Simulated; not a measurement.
# BeBH3 (singlet): trial inputs and their diagnosis at distance Be2–H5 = 1.654 Å

2 inputs are run for BeBH3 (singlet) as typed; the log has to tell whether the result can be used and what must change.

Computed with an electronic-structure code, Gaussian basis. Level: the settings change from run to run.

38 further runs of the same task are left out: 22 for a known fault of the program, 13 that didn't finish, 3 set aside as unsound or not needed. Runs told in other sessions of the task aren't counted.

**1. The geometry**

The geometry derives from a PBE0/def2-TZVP stationary point (not a proven minimum). One bond is set to the value named and the two fragments are kept rigid.

5 atoms, charge 0, spin multiplicity 1.

Atoms are counted from 1 here; the program's logs count them from 0.

Bond lengths: B1–Be2 1.873 Å, B1–H3 1.202 Å, B1–H4 1.202 Å, Be2–H5 1.654 Å. Angles: Be2–B1–H3 123.4°, Be2–B1–H4 123.4°, H3–B1–H4 113.2°, B1–Be2–H5 180.0°.

Geometry (Å):

```xyz
5
BBeH3
B     0.0000    0.0000    0.8361
Be    0.0000    0.0000   -1.0371
H     0.0000    1.0032    1.4979
H     0.0000   -1.0032    1.4979
H     0.0000    0.0000   -2.6911
```

**2. Try 1**

Input file in.yaml:

```yaml
crystal:
  periodic: [false, false, false]
  atoms:
    - {symbol: B, position_ang: [0.000000, 0.000000, 0.836093]}
    - {symbol: Be, position_ang: [0.000000, 0.000000, -1.037068]}
    - {symbol: H, position_ang: [0.000000, 1.003181, 1.497949]}
    - {symbol: H, position_ang: [0.000000, -1.003180, 1.497949]}
    - {symbol: H, position_ang: [0.000000, 0.000000, -2.691068]}
basis:
  gaussian: {orbitals: STO-3G, fitting: {mean_field: def2-universal-jkfit}}
correlation: {active_space: {window: {electrons: 2, orbitals: 2}, states: [{multiplicity: 1, weights: [1, 1, 1, 1, 1, 1, 1, 1, 1, 1, 1, 1, 1, 1, 1, 1, 1, 1, 1, 1, 1, 1, 1, 1, 1, 1, 1, 1, 1, 1]}]}}
```

The run is started by

```
dft run in.yaml --threads 1 --pin off --events-out ev --progress --plain --max-ram 2393MiB
```

Log:

```text
Functional definition: HF
  name "HF"
  cite "Fock, Z. Phys. 61, 126 (1930) doi:10.1007/BF01340294"
  parent pbe
  exchange = exact_x
  correlation = 0
180 factors; integrals over basis functions are off by at most 6.5e-3 eV
mean field evaluation 1: about -1099.0108 eV, gradient 1.6e1 eV
mean field evaluation 2: about -1100.4897 eV, gradient 4.2e0 eV
mean field evaluation 4: about -1100.5997 eV, gradient 5.6e-2 eV
mean field -1100.59975989 eV, -40.4462951626 hartree, gradient 5.1e-7 eV, S^2 0.000000; 0 other end points of the search recorded, 0 dependent functions left out
reference -1100.59975989 eV, -40.4462951626 hartree; 6, 6 occupied and 7, 7 virtual orbitals, 180 factors
Error: 30 states are sought, and the space of determinants holds 3 states of this symmetry and spin
```

It took 0.06 s on 1 thread of AMD EPYC 9B14, shared host.

**Diagnosis.** The run stopped with an error. The list of states asked for (weights, spin or count) can't be met. Fix: mend what the message names.

**3. Try 2**

Input file in.yaml:

```yaml
crystal:
  periodic: [false, false, false]
  atoms:
    - {symbol: B, position_ang: [0.300000, 0.300000, -1.037068]}
    - {symbol: Be, position_ang: [0.000000, 0.000000, -1.037068]}
    - {symbol: H, position_ang: [0.000000, 1.003181, 1.497949]}
    - {symbol: H, position_ang: [0.000000, -1.003180, 1.497949]}
    - {symbol: H, position_ang: [0.000000, 0.000000, -2.691068]}
basis:
  gaussian: {orbitals: 6-31G, fitting: {mean_field: def2-universal-jkfit}}
correlation: {method: fic_mrcisd_q_relaxed, electrons: all, active_space: {window: {electrons: 2, orbitals: 5}, states: [{multiplicity: 1, weights: [0.5, 1, 0.5]}, {multiplicity: 3, weights: [1]}], root: 1}}
accuracy: high
```

Same command.

Log:

```text
Functional definition: HF
  name "HF"
  cite "Fock, Z. Phys. 61, 126 (1930) doi:10.1007/BF01340294"
  parent pbe
  exchange = exact_x
  correlation = 0
180 factors; integrals over basis functions are off by at most 1.5e-1 eV
mean field evaluation 1: about -972.3021 eV, gradient 2.9e1 eV
mean field evaluation 2: about -975.2533 eV, gradient 1.0e1 eV
mean field evaluation 4: about -975.6095 eV, gradient 4.4e-1 eV
mean field -975.61227298 eV, -35.8530897382 hartree, gradient 1.4e-8 eV, S^2 0.000000; 0 other end points of the search recorded, 0 dependent functions left out; unrestricted orbitals would lower it
[... 1 line left out ...]
state -978.09461445 eV, -35.9443141048 hartree
state -970.91622834 eV, -35.6805132808 hartree
state -969.88475313 eV, -35.6426072662 hartree
contracted CI cycle   1: correlation -0.00000000 eV, -0.0000000000 hartree, residual 1.59e1 eV
contracted CI cycle   2: correlation -2.78338853 eV, -0.1022876418 hartree, residual 3.07e0 eV
contracted CI cycle   3: correlation -3.00112329 eV, -0.1102892467 hartree, residual 1.47e0 eV
contracted CI cycle   4: correlation -3.04246734 eV, -0.1118086125 hartree, residual 5.30e-1 eV
contracted CI cycle   5: correlation -3.04837487 eV, -0.1120257104 hartree, residual 2.38e-1 eV
contracted CI cycle   6: correlation -3.04961242 eV, -0.1120711892 hartree, residual 1.31e-1 eV
contracted CI cycle   7: correlation -3.04997419 eV, -0.1120844841 hartree, residual 6.23e-2 eV
contracted CI cycle   8: correlation -3.05006634 eV, -0.1120878706 hartree, residual 3.09e-2 eV
contracted CI cycle   9: correlation -3.05008380 eV, -0.1120885124 hartree, residual 1.19e-2 eV
contracted CI cycle  10: correlation -3.05008671 eV, -0.1120886190 hartree, residual 4.86e-3 eV
contracted CI cycle  11: correlation -3.05008710 eV, -0.1120886333 hartree, residual 1.69e-3 eV
contracted CI cycle  12: correlation -3.05008715 eV, -0.1120886352 hartree, residual 6.28e-4 eV
contracted CI cycle  13: correlation -3.05008715 eV, -0.1120886354 hartree, residual 2.54e-4 eV
contracted CI cycle  14: correlation -3.05008715 eV, -0.1120886355 hartree, residual 1.10e-4 eV
contracted CI cycle  15: correlation -3.05008715 eV, -0.1120886355 hartree, residual 5.87e-5 eV
contracted CI cycle  16: correlation -3.05008715 eV, -0.1120886355 hartree, residual 3.21e-5 eV
contracted CI cycle  17: correlation -3.05008715 eV, -0.1120886355 hartree, residual 1.71e-5 eV
contracted CI cycle  18: correlation -3.05008715 eV, -0.1120886355 hartree, residual 7.76e-6 eV
contracted CI cycle  19: correlation -3.05008715 eV, -0.1120886355 hartree, residual 3.07e-6 eV
state -978.09461445 eV, -35.9443141048 hartree; corrected -981.43011193 eV, -36.0668913761 hartree
contracted CI cycle   1: correlation 0.00000000 eV, 0.0000000000 hartree, residual 1.61e1 eV
contracted CI cycle   2: correlation -3.68119613 eV, -0.1352814627 hartree, residual 3.71e0 eV
contracted CI cycle   3: correlation -4.20025777 eV, -0.1543566261 hartree, residual 2.40e0 eV
contracted CI cycle   4: correlation -4.37272387 eV, -0.1606946381 hartree, residual 2.17e0 eV
contracted CI cycle   5: correlation -3.64826176 eV, -0.1340711468 hartree, residual 7.21e0 eV
contracted CI cycle   6: correlation -4.40927073 eV, -0.1620377108 hartree, residual 1.55e0 eV
contracted CI cycle   7: correlation -4.47730571 eV, -0.1645379499 hartree, residual 9.29e-1 eV
contracted CI cycle   8: correlation -4.50281706 eV, -0.1654754748 hartree, residual 6.89e-1 eV
contracted CI cycle   9: correlation -4.52490937 eV, -0.1662873522 hartree, residual 6.49e-1 eV
contracted CI cycle  10: correlation 4.81559045 eV, 0.1769696849 hartree, residual 2.32e1 eV
contracted CI cycle  11: correlation -4.55967670 eV, -0.1675650279 hartree, residual 1.18e0 eV
contracted CI cycle  12: correlation 4.22640265 eV, 0.1553174328 hartree, residual 2.16e1 eV
contracted CI cycle  13: correlation 4.42240422 eV, 0.1625203574 hartree, residual 2.25e1 eV
contracted CI cycle  14: correlation -4.39480555 eV, -0.1615061252 hartree, residual 2.74e0 eV
[... 559 lines left out ...]
contracted CI cycle 273: correlation -2.79960003 eV, -0.1028834034 hartree, residual 4.41e0 eV
contracted CI cycle 274: correlation -2.79963522 eV, -0.1028846967 hartree, residual 4.41e0 eV
contracted CI cycle 275: correlation -2.79961813 eV, -0.1028840687 hartree, residual 4.41e0 eV
contracted CI cycle 276: correlation -2.79965087 eV, -0.1028852720 hartree, residual 4.41e0 eV
contracted CI cycle 277: correlation -2.79963529 eV, -0.1028846993 hartree, residual 4.41e0 eV
contracted CI cycle 278: correlation -2.79966570 eV, -0.1028858166 hartree, residual 4.41e0 eV
contracted CI cycle 279: correlation -2.79965154 eV, -0.1028852964 hartree, residual 4.41e0 eV
contracted CI cycle 280: correlation -2.79967971 eV, -0.1028863317 hartree, residual 4.41e0 eV
contracted CI cycle 281: correlation -2.79966690 eV, -0.1028858611 hartree, residual 4.42e0 eV
contracted CI cycle 282: correlation -2.79969294 eV, -0.1028868180 hartree, residual 4.42e0 eV
contracted CI cycle 283: correlation -2.79968141 eV, -0.1028863943 hartree, residual 4.42e0 eV
contracted CI cycle 284: correlation -2.79970542 eV, -0.1028872764 hartree, residual 4.42e0 eV
contracted CI cycle 285: correlation -2.79969509 eV, -0.1028868970 hartree, residual 4.42e0 eV
contracted CI cycle 286: correlation -2.79971715 eV, -0.1028877076 hartree, residual 4.42e0 eV
contracted CI cycle 287: correlation -2.79970796 eV, -0.1028873700 hartree, residual 4.42e0 eV
contracted CI cycle 288: correlation -2.79972816 eV, -0.1028881123 hartree, residual 4.42e0 eV
contracted CI cycle 289: correlation -2.79972005 eV, -0.1028878140 hartree, residual 4.42e0 eV
contracted CI cycle 290: correlation -2.79973847 eV, -0.1028884911 hartree, residual 4.42e0 eV
contracted CI cycle 291: correlation -2.79973136 eV, -0.1028882298 hartree, residual 4.42e0 eV
contracted CI cycle 292: correlation -2.79974809 eV, -0.1028888447 hartree, residual 4.42e0 eV
contracted CI cycle 293: correlation -2.79974192 eV, -0.1028886179 hartree, residual 4.43e0 eV
contracted CI cycle 294: correlation -2.79975704 eV, -0.1028891735 hartree, residual 4.43e0 eV
contracted CI cycle 295: correlation -2.79975174 eV, -0.1028889789 hartree, residual 4.43e0 eV
contracted CI cycle 296: correlation -2.79976533 eV, -0.1028894782 hartree, residual 4.43e0 eV
contracted CI cycle 297: correlation -2.79976084 eV, -0.1028893133 hartree, residual 4.43e0 eV
contracted CI cycle 298: correlation -2.79977298 eV, -0.1028897591 hartree, residual 4.43e0 eV
contracted CI cycle 299: correlation -2.79976924 eV, -0.1028896217 hartree, residual 4.43e0 eV
contracted CI cycle 300: correlation -2.79977999 eV, -0.1028900168 hartree, residual 4.43e0 eV
state -969.88475313 eV, -35.6426072662 hartree; corrected -974.66529397 eV, -35.8182889014 hartree
state -977.55554844 eV, -35.9245037942 hartree
contracted CI cycle   1: correlation -0.00000000 eV, -0.0000000000 hartree, residual 1.59e1 eV
contracted CI cycle   2: correlation -2.75651905 eV, -0.1013002067 hartree, residual 2.99e0 eV
contracted CI cycle   3: correlation -2.97080386 eV, -0.1091750283 hartree, residual 1.38e0 eV
contracted CI cycle   4: correlation -3.00693503 eV, -0.1105028243 hartree, residual 4.73e-1 eV
contracted CI cycle   5: correlation -3.01181416 eV, -0.1106821290 hartree, residual 2.01e-1 eV
contracted CI cycle   6: correlation -3.01259396 eV, -0.1107107862 hartree, residual 8.08e-2 eV
contracted CI cycle   7: correlation -3.01274967 eV, -0.1107165083 hartree, residual 3.84e-2 eV
contracted CI cycle   8: correlation -3.01277442 eV, -0.1107174177 hartree, residual 1.35e-2 eV
contracted CI cycle   9: correlation -3.01277785 eV, -0.1107175440 hartree, residual 5.27e-3 eV
contracted CI cycle  10: correlation -3.01277830 eV, -0.1107175606 hartree, residual 1.86e-3 eV
contracted CI cycle  11: correlation -3.01277836 eV, -0.1107175626 hartree, residual 6.66e-4 eV
contracted CI cycle  12: correlation -3.01277837 eV, -0.1107175629 hartree, residual 2.65e-4 eV
contracted CI cycle  13: correlation -3.01277837 eV, -0.1107175630 hartree, residual 1.15e-4 eV
contracted CI cycle  14: correlation -3.01277837 eV, -0.1107175630 hartree, residual 5.09e-5 eV
contracted CI cycle  15: correlation -3.01277837 eV, -0.1107175630 hartree, residual 2.52e-5 eV
contracted CI cycle  16: correlation -3.01277837 eV, -0.1107175630 hartree, residual 1.16e-5 eV
contracted CI cycle  17: correlation -3.01277837 eV, -0.1107175630 hartree, residual 5.00e-6 eV
state -977.55554844 eV, -35.9245037942 hartree; corrected -980.84315125 eV, -36.0453209692 hartree
WARN: the results are in doubt because the states' residual is 2.1e1 eV, above 5.5e-5 eV
WARN: the results are in doubt because the states' residual is 4.4e0 eV, above 5.5e-5 eV
Total energy: -963.90708332 eV, -35.4229319523 hartree
In doubt: the states' residual is 2.1e1 eV, above 5.5e-5 eV
In doubt: the states' residual is 4.4e0 eV, above 5.5e-5 eV
```

Run time: 9.5 s. Hardware: 1 thread of AMD EPYC 9B14, shared host.

What is wrong: The run did not converge. One atom lies on top of another. The shortest distance is 0.42 Å, against 1.20 Å in the geometry of step 1. Fix: restore its position.

**4. Summary**

| try | level | ended | cause | time |
| --- | --- | --- | --- | --- |
| 1 | CASSCF(2,2)/STO-3G | stopped by an error | the list of states asked for (weights, spin or count) can't be met | 0.06 s |
| 2 | MRCISD+Q(relaxed)(2,5)/6-31G | not converged | one atom lies on top of another | 9.5 s |

1 stopped by an error, 1 not converged.
